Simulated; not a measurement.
# LiZn: single points about a listed cell

A set of self-consistent runs on LiZn under random distortions, swapped elements, distortions that keep the symmetry, other functionals, to map its energy surface near the listed cell.

Method: DFT PBE, scalar-relativistic, plane waves, PAW.

1 further run of the same task is left out (set aside as unsound or not needed).

## (1) The system as given

Symmetry: Fd-3m, No. 227, cubic system. The conventional cell has a = 6.222 Å, b = 6.222 Å, c = 6.222 Å, α = 90.00°, β = 90.00°, γ = 90.00°. Around Li (site symmetry -43m) lie 4 Li at 2.69 Å and 4 Zn at 2.69 Å. Around Zn (site symmetry -43m) lie 4 Li at 2.69 Å and 4 Zn at 2.69 Å.

Coordinates:

```cif
data_structure
_symmetry_space_group_name_H-M 'Fd-3m:1'
_symmetry_Int_Tables_number 227
_cell_length_a 6.2220
_cell_length_b 6.2220
_cell_length_c 6.2220
_cell_angle_alpha 90.000
_cell_angle_beta 90.000
_cell_angle_gamma 90.000
_cell_volume 240.87
loop_
_atom_site_label
_atom_site_type_symbol
_atom_site_symmetry_multiplicity
_atom_site_Wyckoff_symbol
_atom_site_fract_x
_atom_site_fract_y
_atom_site_fract_z
_atom_site_occupancy
Li1 Li 8 a 0.50000 0.00000 0.50000 1
Zn1 Zn 8 b 0.00000 0.00000 0.50000 1
```

The structure comes from the Crystallography Open Database.

## (2) A change within the space group

What differs from the listed cell: strain xx, yy, zz, yz, xz, xy = +3.3, +3.3, +3.3, +0.0, +0.0, +0.0 %.

Contents of input.yaml:

```yaml
crystal:
  lattice:
    - [0.0, 3.21338301, 3.21338301]
    - [3.21338301, 0.0, 3.21338301]
    - [3.21338301, 3.21338301, 0.0]
  atoms:
    - { symbol: Li, position: [0.5, 0.5, 0.5] }
    - { symbol: Li, position: [0.75, 0.75, 0.75] }
    - { symbol: Zn, position: [0.0, 0.0, 0.0] }
    - { symbol: Zn, position: [0.25, 0.25, 0.25] }
basis:
  ecutwfc: 420
kpoints:
  mp_grid: { grid: [12, 12, 12] }
hamiltonian:
  xc: pbe
scf:
  occupations: { method: gaussian, width: 0.1 }
output:
  forces: true
  stress: true
  eigenvalues: true
```

Launch:

```console
$ dft run input.yaml --threads 1 --pin off --max-ram 1331MiB --backend cpu --events-out ev --progress --plain --runs-dir out
```

What it wrote (excerpt; [...] marks lines left out):

```text
Warning: RAYON_NUM_THREADS=1 ignored (pool sized by the plan → 1); use --threads N
[...]
Pseudopotentials: kind: paw
Pseudopotential: Li, paw, valence charge 3, recommended cutoff 420 eV (normal), Li.paw
Pseudopotential: Zn, paw, valence charge 12, recommended cutoff 420 eV (normal), Zn.paw
Functional definition: PBE
[...]
Crystal: 4 atoms, lattice volume = 66.362 Å³
Basis set: ecut = 420 eV, 1291 PW (Γ), exchange–correlation on 64×64×64 points (8 copies of the dense FFT grid, shifted against one another)
Bands: 19, of which v1, the nominal top of the filled ones, is band 15 counted from 1 (14 counted from 0)
Symmetry: 48 space group operations
Space group: Fd-3m (ITA 227), of the structure as read, at distance tolerance 4.0e-5 Å
k-points: 72 of 1728
[...]
SCF iter   1: F=—  HF=-7048.202290 eV  |F-HF|=—  |Δ(HF+E_count)|=         —  Δρ=1.17e-3  dr2=6.48e-4  ethr=1.77e-3  ⟨swp⟩=5.5  Hψ=6028  notcnv=0
[...]
SCF iter   8: F=-7048.201062 eV  HF=-7048.201062 eV  |F-HF|=2.22e-8  |Δ(HF+E_count)|=   6.42e-8  Δρ=6.81e-6  dr2=1.88e-8  ethr=3.33e-10  ⟨swp⟩=4.6  Hψ=4900  notcnv=0
[...]
SCF converged after 8 iterations
Free energy (F): -7048.201062 eV
[...]
E sigma→0 (E₀):  -7048.197024 eV
Entropy (-TS):   -0.008077 eV (-2.019 meV/atom)
Fermi energy:    5.447990 eV
[...]
--- Forces (eV/Å), atoms counted from 1 ---
  atom   1  Li     0.00000000    -0.00000000     0.00000000
  atom   2  Li     0.00000000    -0.00000000    -0.00000000
  atom   3  Zn     0.00000000    -0.00000000     0.00000000
  atom   4  Zn     0.00000000     0.00000000    -0.00000000
[...]
--- Stress (GPa, compression-positive) ---
       -4.014982      -0.000000      -0.000000
       -0.000000      -4.014982      -0.000000
       -0.000000      -0.000000      -4.014982
  P = ⅓ Tr σ = -4.0150 GPa (-40.150 kbar)
--- Band table (eV; the first three rows and the last of 72) ---
  k-point 0: bands = ["-40.7566", "-40.7225", "-1.7106", "-1.6419", "-1.6419", "-1.6419", "-1.6279", "-1.6279", "-1.3189", "-1.3189", "-1.3189", "-1.1784", "-1.1784", "8.6266", "8.6266", "8.6266", "8.7681", "8.7681", "8.7681"]
[...]
```

It took 6.4 s on 1 thread of an Arm CPU, shared host; peak memory 0.36 GiB.

## (3) A change within the space group

The change: strain xx, yy, zz, yz, xz, xy = +3.8, +3.8, +3.8, +0.0, +0.0, +0.0 %.

Changes to input.yaml since step 2:

```diff
@@ -2,5 +2,5 @@
   lattice:
-    - [0.0, 3.21338301, 3.21338301]
-    - [3.21338301, 0.0, 3.21338301]
-    - [3.21338301, 3.21338301, 0.0]
+    - [0.0, 3.22946688, 3.22946688]
+    - [3.22946688, 0.0, 3.22946688]
+    - [3.22946688, 3.22946688, 0.0]
   atoms:
```

Launch:

```console
$ dft run input.yaml --threads 1 --pin off --max-ram 1331MiB --backend cpu --events-out ev --progress --plain --runs-dir out
```

What it wrote (excerpt; [...] marks lines left out):

```text
Warning: RAYON_NUM_THREADS=1 ignored (pool sized by the plan → 1); use --threads N
[...]
[... 4 set-up lines as earlier in the session ...]
[...]
Crystal: 4 atoms, lattice volume = 67.363 Å³
Basis set: ecut = 420 eV, 1363 PW (Γ), exchange–correlation on 64×64×64 points (8 copies of the dense FFT grid, shifted against one another)
Bands: 19, of which v1, the nominal top of the filled ones, is band 15 counted from 1 (14 counted from 0)
[... 1 set-up line as earlier in the session ...]
Space group: Fd-3m (ITA 227), of the structure as read, at distance tolerance 4.1e-5 Å
k-points: 72 of 1728
[...]
SCF iter   1: F=—  HF=-7048.176116 eV  |F-HF|=—  |Δ(HF+E_count)|=         —  Δρ=1.17e-3  dr2=6.79e-4  ethr=1.77e-3  ⟨swp⟩=5.5  Hψ=6024  notcnv=0
[...]
SCF converged after 7 iterations
Free energy (F): -7048.174931 eV
[...]
E sigma→0 (E₀):  -7048.170826 eV
Entropy (-TS):   -0.008209 eV (-2.052 meV/atom)
Fermi energy:    5.329515 eV
[...]
--- Forces (eV/Å), atoms counted from 1 ---
  atom   1  Li     0.00000000     0.00000000    -0.00000000
  atom   2  Li    -0.00000000     0.00000000    -0.00000000
  atom   3  Zn     0.00000000    -0.00000000    -0.00000000
  atom   4  Zn    -0.00000000    -0.00000000     0.00000000
[...]
--- Stress (GPa, compression-positive) ---
       -4.342887      -0.000000      -0.000000
        0.000000      -4.342887      -0.000000
       -0.000000       0.000000      -4.342887
  P = ⅓ Tr σ = -4.3429 GPa (-43.429 kbar)
--- Band table (eV; the first three rows and the last of 72) ---
  k-point 0: bands = ["-40.9069", "-40.8746", "-1.7717", "-1.7438", "-1.7438", "-1.7438", "-1.7301", "-1.7301", "-1.4295", "-1.4295", "-1.4295", "-1.2943", "-1.2943", "8.4766", "8.4766", "8.4766", "8.6193", "8.6193", "8.6193"]
[...]
```

Run time: 6.3 s. Hardware: 1 thread of an Arm CPU, shared host; peak memory 0.37 GiB.

## (4) A random distortion, cell strained

The change: strain xx, yy, zz, yz, xz, xy = -1.0, -1.3, -0.1, -1.0, +1.0, -0.1 %; atoms moved by 0.10 Å root mean square, at most 0.12 Å.

Contents of input.yaml:

```yaml
crystal:
  lattice:
    - [0.02871453, 3.03901146, 3.07830339]
    - [3.11016003, -0.03275883, 3.13977675]
    - [3.07814784, 3.06847263, -0.00074664]
  atoms:
    - { symbol: Li, position: [0.5329411765, 0.4867630987, 0.4960462874] }
    - { symbol: Li, position: [0.7333799421, 0.7780729669, 0.7457682417] }
    - { symbol: Zn, position: [-0.013691739, -0.0120877531, 0.022656702] }
    - { symbol: Zn, position: [0.2473706204, 0.2472516876, 0.2355287689] }
basis:
  ecutwfc: 420
kpoints:
  mp_grid: { grid: [10, 10, 10] }
hamiltonian:
  xc: pbe
scf:
  occupations: { method: gaussian, width: 0.1 }
output:
  forces: true
  stress: true
  eigenvalues: true
```

Launch:

```console
$ dft run input.yaml --threads 1 --pin off --max-ram 1331MiB --backend cpu --events-out ev --progress --plain --runs-dir out
```

What it wrote (excerpt; [...] marks lines left out):

```text
Warning: RAYON_NUM_THREADS=1 ignored (pool sized by the plan → 1); use --threads N
[...]
[... 4 set-up lines as earlier in the session ...]
[...]
Crystal: 4 atoms, lattice volume = 58.790 Å³
Basis set: ecut = 420 eV, 1167 PW (Γ), exchange–correlation on 60×60×60 points (8 copies of the dense FFT grid, shifted against one another)
Bands: 19, of which v1, the nominal top of the filled ones, is band 15 counted from 1 (14 counted from 0)
Symmetry: 1 space group operations
Space group: P1 (ITA 1), of the structure as read, at distance tolerance 3.9e-5 Å
k-points: 504 of 1000 (time reversal used)
[...]
SCF converged after 9 iterations
Free energy (F): -7048.235395 eV
[...]
E sigma→0 (E₀):  -7048.232113 eV
Entropy (-TS):   -0.006565 eV (-1.641 meV/atom)
Fermi energy:    6.397030 eV
[...]
--- Forces (eV/Å), atoms counted from 1 ---
  atom   1  Li     0.20701619    -0.39174773    -0.14879161
  atom   2  Li    -0.18435061     0.28215304    -0.14867184
  atom   3  Zn    -0.12799024    -0.19131177     0.24294948
  atom   4  Zn     0.10532363     0.30090893     0.05451241
[...]
--- Stress (GPa, compression-positive) ---
        0.536526      -0.069850      -1.158041
       -0.069850       0.289856       0.975638
       -1.158040       0.975638       0.344277
  P = ⅓ Tr σ = 0.3902 GPa (3.902 kbar)
--- Band table (eV; the first three rows and the last of 504) ---
  k-point 0: bands = ["-39.4991", "-39.4445", "-1.1888", "-0.8174", "-0.7814", "-0.7718", "-0.7706", "-0.7494", "-0.3971", "-0.3866", "-0.3745", "-0.2002", "-0.1929", "9.5150", "9.7409", "9.8760", "10.0864", "10.2670", "10.3093"]
[...]
```

It took 69 s on 1 thread of an Arm CPU, shared host; peak memory 0.78 GiB.

## (5) Another functional, on a distorted cell: LDA

The change: strain xx, yy, zz, yz, xz, xy = +0.8, +0.8, +0.8, +0.0, +0.0, +0.0 %.

Contents of input.yaml:

```yaml
crystal:
  lattice:
    - [0.0, 3.1368213, 3.1368213]
    - [3.1368213, 0.0, 3.1368213]
    - [3.1368213, 3.1368213, 0.0]
  atoms:
    - { symbol: Li, position: [0.5, 0.5, 0.5] }
    - { symbol: Li, position: [0.75, 0.75, 0.75] }
    - { symbol: Zn, position: [0.0, 0.0, 0.0] }
    - { symbol: Zn, position: [0.25, 0.25, 0.25] }
basis:
  ecutwfc: 420
kpoints:
  mp_grid: { grid: [12, 12, 12] }
hamiltonian:
  xc: lda
scf:
  occupations: { method: gaussian, width: 0.1 }
output:
  forces: true
  stress: true
  eigenvalues: true
  populations: true
```

Launch:

```console
$ dft run input.yaml --threads 1 --pin off --max-ram 1331MiB --backend cpu --events-out ev --progress --plain --runs-dir out
```

What it wrote (excerpt; [...] marks lines left out):

```text
Warning: RAYON_NUM_THREADS=1 ignored (pool sized by the plan → 1); use --threads N
[...]
[... 3 set-up lines as earlier in the session ...]
Functional definition: SPW92
[...]
Crystal: 4 atoms, lattice volume = 61.730 Å³
Basis set: ecut = 420 eV, 1243 PW (Γ)
Bands: 19, of which v1, the nominal top of the filled ones, is band 15 counted from 1 (14 counted from 0)
[... 2 set-up lines as earlier in the session ...]
k-points: 72 of 1728
[...]
SCF iter   1: F=—  HF=-6896.534920 eV  |F-HF|=—  |Δ(HF+E_count)|=         —  Δρ=5.41e-3  dr2=1.08e-2  ethr=1.77e-3  ⟨swp⟩=5.8  Hψ=6046  notcnv=0
[...]
Entropy (-TS):   -0.007509 eV (-1.877 meV/atom)
Fermi energy:    5.750703 eV
[...]
--- Forces (eV/Å), atoms counted from 1 ---
  atom   1  Li     0.00000000    -0.00000000    -0.00000000
  atom   2  Li     0.00000000    -0.00000000     0.00000000
  atom   3  Zn    -0.00000000    -0.00000000    -0.00000000
  atom   4  Zn     0.00000000     0.00000000     0.00000000
[...]
--- Stress (GPa, compression-positive) ---
       -6.293748      -0.000000       0.000000
       -0.000000      -6.293748      -0.000000
       -0.000000       0.000000      -6.293748
  P = ⅓ Tr σ = -6.2937 GPa (-62.937 kbar)
--- Band table (eV; the first three rows and the last of 72) ---
  k-point 0: bands = ["-39.3475", "-39.2984", "-1.6935", "-1.5089", "-1.5089", "-1.5089", "-1.4903", "-1.4903", "-1.1388", "-1.1388", "-1.1388", "-0.9701", "-0.9701", "9.0847", "9.0847", "9.0847", "9.2141", "9.2141", "9.2141"]
[...]
--- Löwdin populations: 4 sites ---
  site symbol       q [e]
     0     Li      2.9229
     1     Li      2.9229
     2     Zn     11.4285
     3     Zn     11.4285
  spilling = 0.043242 (of n_electrons = 30.000000)
```

It took 7.7 s on 1 thread of an Arm CPU, shared host; peak memory 0.34 GiB.

Site by site:

| atom | Löwdin electrons |
| --- | --- |
| Li1 | 2.92 |
| Li2 | 2.92 |
| Zn3 | 11.43 |
| Zn4 | 11.43 |

The Löwdin counts miss 1.30 of the 30 electrons, which the atomic orbitals do not span, so they are no charges.

## (6) One element swapped, cell strained: Li → K, first probe

The change: K takes all sites of Li, and lengths are scaled by 1.180 as a first guess of the size; strain xx, yy, zz, yz, xz, xy = +2.8, +2.8, +2.8, +0.0, +0.0, +0.0 %.

Contents of input.yaml:

```yaml
crystal:
  lattice:
    - [0.0, 3.7730699538, 3.7730699538]
    - [3.7730699538, 0.0, 3.7730699538]
    - [3.7730699538, 3.7730699538, 0.0]
  atoms:
    - { symbol: K, position: [0.5, 0.5, 0.5] }
    - { symbol: K, position: [0.75, 0.75, 0.75] }
    - { symbol: Zn, position: [0.0, 0.0, 0.0] }
    - { symbol: Zn, position: [0.25, 0.25, 0.25] }
basis:
  ecutwfc: 420
kpoints:
  mp_grid: { grid: [4, 4, 4] }
hamiltonian:
  xc: pbe
scf:
  occupations: { method: gaussian, width: 0.1 }
output:
  forces: true
  stress: true
  eigenvalues: true
```

Launch:

```console
$ dft run input.yaml --threads 1 --pin off --max-ram 1331MiB --backend cpu --events-out ev --progress --plain --runs-dir out
```

What it wrote (excerpt; [...] marks lines left out):

```text
Warning: RAYON_NUM_THREADS=1 ignored (pool sized by the plan → 1); use --threads N
[...]
[... 1 set-up line as earlier in the session ...]
Pseudopotential: K, paw, valence charge 9, recommended cutoff 420 eV (normal), K.paw
[... 2 set-up lines as earlier in the session ...]
[...]
Crystal: 4 atoms, lattice volume = 107.427 Å³
Basis set: ecut = 420 eV, 2085 PW (Γ), exchange–correlation on 72×72×72 points (8 copies of the dense FFT grid, shifted against one another)
Bands: 26, of which v1, the nominal top of the filled ones, is band 21 counted from 1 (20 counted from 0)
[... 1 set-up line as earlier in the session ...]
Space group: Fd-3m (ITA 227), of the structure as read, at distance tolerance 4.8e-5 Å
k-points: 8 of 64
[...]
SCF iter   1: F=—  HF=-9712.537479 eV  |F-HF|=—  |Δ(HF+E_count)|=         —  Δρ=8.04e-4  dr2=3.37e-4  ethr=1.77e-3  ⟨swp⟩=6.2  Hψ=914  notcnv=0
[...]
the search or the solves at the SCF's close seem to have found levels that the self-consistency loop had missed (the run counts 1). By its estimate they hold under 1e-12 electrons; where the run keeps them, the occupations were computed again with them
[...]
SCF converged after 8 iterations
Free energy (F): -9712.535695 eV
[...]
E sigma→0 (E₀):  -9712.515749 eV
Entropy (-TS):   -0.039892 eV (-9.973 meV/atom)
Fermi energy:    6.613906 eV
[...]
--- Forces (eV/Å), atoms counted from 1 ---
  atom   1  K     -0.00000000     0.00000000    -0.00000000
  atom   2  K      0.00000000    -0.00000000    -0.00000000
  atom   3  Zn     0.00000000    -0.00000000    -0.00000000
  atom   4  Zn     0.00000000    -0.00000000     0.00000000
[...]
--- Stress (GPa, compression-positive) ---
        2.571372       0.000000      -0.000000
       -0.000000       2.571372      -0.000000
       -0.000000       0.000000       2.571372
  P = ⅓ Tr σ = 2.5714 GPa (25.714 kbar)
--- Band table (eV; the first three rows and the last of 8) ---
[... band rows left out ...]
[...]
```

It took 2.7 s on 1 thread of an Arm CPU, shared host; peak memory 0.33 GiB.

## (7) One element swapped, cell strained: Li → K

Changes to input.yaml since step 6:

```diff
@@ -13,3 +13,3 @@
 kpoints:
-  mp_grid: { grid: [4, 4, 4] }
+  mp_grid: { grid: [10, 10, 10] }
 hamiltonian:
```

Launch:

```console
$ dft run input.yaml --threads 1 --pin off --max-ram 1331MiB --backend cpu --events-out ev --progress --plain --runs-dir out
```

What it wrote (excerpt; [...] marks lines left out):

```text
Warning: RAYON_NUM_THREADS=1 ignored (pool sized by the plan → 1); use --threads N
[...]
[... 4 set-up lines as earlier in the session ...]
[...]
Crystal: 4 atoms, lattice volume = 107.427 Å³
Basis set: ecut = 420 eV, 2085 PW (Γ), exchange–correlation on 72×72×72 points (8 copies of the dense FFT grid, shifted against one another)
Bands: 26, of which v1, the nominal top of the filled ones, is band 21 counted from 1 (20 counted from 0)
[... 2 set-up lines as earlier in the session ...]
k-points: 47 of 1000
[...]
SCF iter   1: F=—  HF=-9712.497424 eV  |F-HF|=—  |Δ(HF+E_count)|=         —  Δρ=9.45e-4  dr2=9.28e-4  ethr=1.77e-3  ⟨swp⟩=6.1  Hψ=5331  notcnv=0
[...]
SCF iter   9: F=-9712.495883 eV  HF=-9712.495883 eV  |F-HF|=1.52e-8  |Δ(HF+E_count)|=   4.05e-8  Δρ=4.11e-6  dr2=1.35e-8  ethr=2.38e-10  ⟨swp⟩=4.5  Hψ=4148  notcnv=0
[...]
SCF converged after 9 iterations
Free energy (F): -9712.495883 eV
[...]
E sigma→0 (E₀):  -9712.488126 eV
Entropy (-TS):   -0.015514 eV (-3.879 meV/atom)
Fermi energy:    6.493262 eV
[...]
--- Forces (eV/Å), atoms counted from 1 ---
  atom   1  K     -0.00000000    -0.00000000    -0.00000000
  atom   2  K     -0.00000000    -0.00000000     0.00000000
  atom   3  Zn     0.00000000     0.00000000    -0.00000000
  atom   4  Zn     0.00000000     0.00000000    -0.00000000
[...]
--- Stress (GPa, compression-positive) ---
        3.010748      -0.000000       0.000000
       -0.000000       3.010748       0.000000
       -0.000000      -0.000000       3.010748
  P = ⅓ Tr σ = 3.0107 GPa (30.107 kbar)
--- Band table (eV; the first three rows and the last of 47) ---
[... band rows left out ...]
[...]
```

Run time: 8.8 s. Hardware: 1 thread of an Arm CPU, shared host; peak memory 0.4 GiB.

## (8) Results

```
step                                          case  energy (meV/atom)  pressure (GPa)  largest force (eV/Å)  gap on the mesh (eV)
   2               a change within the space group               +0.0            -4.0                  0.00                  0.00
   3               a change within the space group               +6.5            -4.3                  0.00                  0.00
   4            a random distortion, cell strained              -8.8*             0.4                  0.47                  0.00
   5  another functional, on a distorted cell: LDA                n/a            -6.3                  0.00                  0.00
   7    one element swapped, cell strained: Li → K                n/a             3.0                  0.00                  0.00
```

Energies are counted from step 2, with the smearing taken to zero; a star marks another k mesh, which can shift energies by itself, so starred rows don't rank against the others. Other atoms or functionals have another zero of energy (n/a). A gap of 0.00 means none on the mesh at this level.

Among the distorted cells of the listed formula and level the largest force, 0.47 eV/Å, acts on Li1 in step 4. The distorted cells of the listed formula and level show no gap on the mesh.
